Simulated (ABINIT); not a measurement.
Crystal: ZnCdO2.

```
Cd Zn O
1.0
     3.44643    0.00000    0.00000
    -1.72322    2.98470    0.00000
     0.00000    0.00000    5.70527
Cd Zn O
1 1 2
Direct
  0.66667 0.33333 0.49044
  0.00000 0.00000 0.99694
  0.00000 0.00000 0.65063
  0.66667 0.33333 0.09799
```

The cell comes from a database or a generator and needn't be the stable form of this composition.

| Quantity | Value |
| --- | --- |
| Program | ABINIT 10.8.3 (patched build) |
| Task | relaxation of cell and atoms |
| Functional | LDA |
| Potentials or basis | JTH PAW LDA v2.0 |
| Cutoff | 626 eV |
| k mesh | 9 × 9 × 5 |
| Occupations | fermi-dirac, width 0.05 eV |
| Spin | no spin polarisation |

At the start: pressure -10.9 GPa; volume 14.67 Å³/atom.

Problem. Where does the relaxation end?

Solution. Over 13 steps the energy falls by 52.4 meV/atom and the volume is 13.24 Å³/atom (-9.7 %); space group P3m1 (No. 156, to 0.05 Å).

Step by step:
```
step  energy change (eV)  largest force (eV/Å)  pressure (GPa)  volume (Å³)
   1              0.0000                0.2099          -10.88        58.69
   2             -0.1136                0.0926           -7.74        56.76
   3             -0.2023                0.2179            1.42        52.66
   4             -0.2055                0.1596           -0.17        53.24
   5             -0.2063                0.1420           -0.20        53.23
   6             -0.2087                0.0824           -0.03        53.02
   7             -0.2089                0.0725            0.00        53.01
   8             -0.2092                0.0317            0.04        52.98
   9             -0.2093                0.0370            0.02        52.98
  10             -0.2096                0.0298           -0.04        52.99
  11             -0.2096                0.0163           -0.02        52.98
  12             -0.2096                0.0109            0.00        52.97
  13             -0.2096                0.0068            0.01        52.97
```

Final structure:
```cif
data_structure
_symmetry_space_group_name_H-M 'P 1'
_symmetry_Int_Tables_number 1
_cell_length_a 3.3155
_cell_length_b 3.3155
_cell_length_c 5.5642
_cell_angle_alpha 90.000
_cell_angle_beta 90.000
_cell_angle_gamma 120.000
_cell_volume 52.97
loop_
_atom_site_label
_atom_site_type_symbol
_atom_site_fract_x
_atom_site_fract_y
_atom_site_fract_z
_atom_site_occupancy
Cd1 Cd 0.66667 0.33333 0.48684 1
Zn1 Zn 0.00000 0.00000 0.99659 1
O1 O 0.00000 0.00000 0.65383 1
O2 O 0.66667 0.33333 0.09874 1
```

Caveat: the atomic spheres overlap.

The LDA cell relaxation behind this (4 atoms in its input) needed 16 min of wall time on 4 MPI ranks of Arm Neoverse V1. The command was `mpirun --bind-to none -np 4 abinit run.abi > log 2>&1`. The host was shared with other jobs.
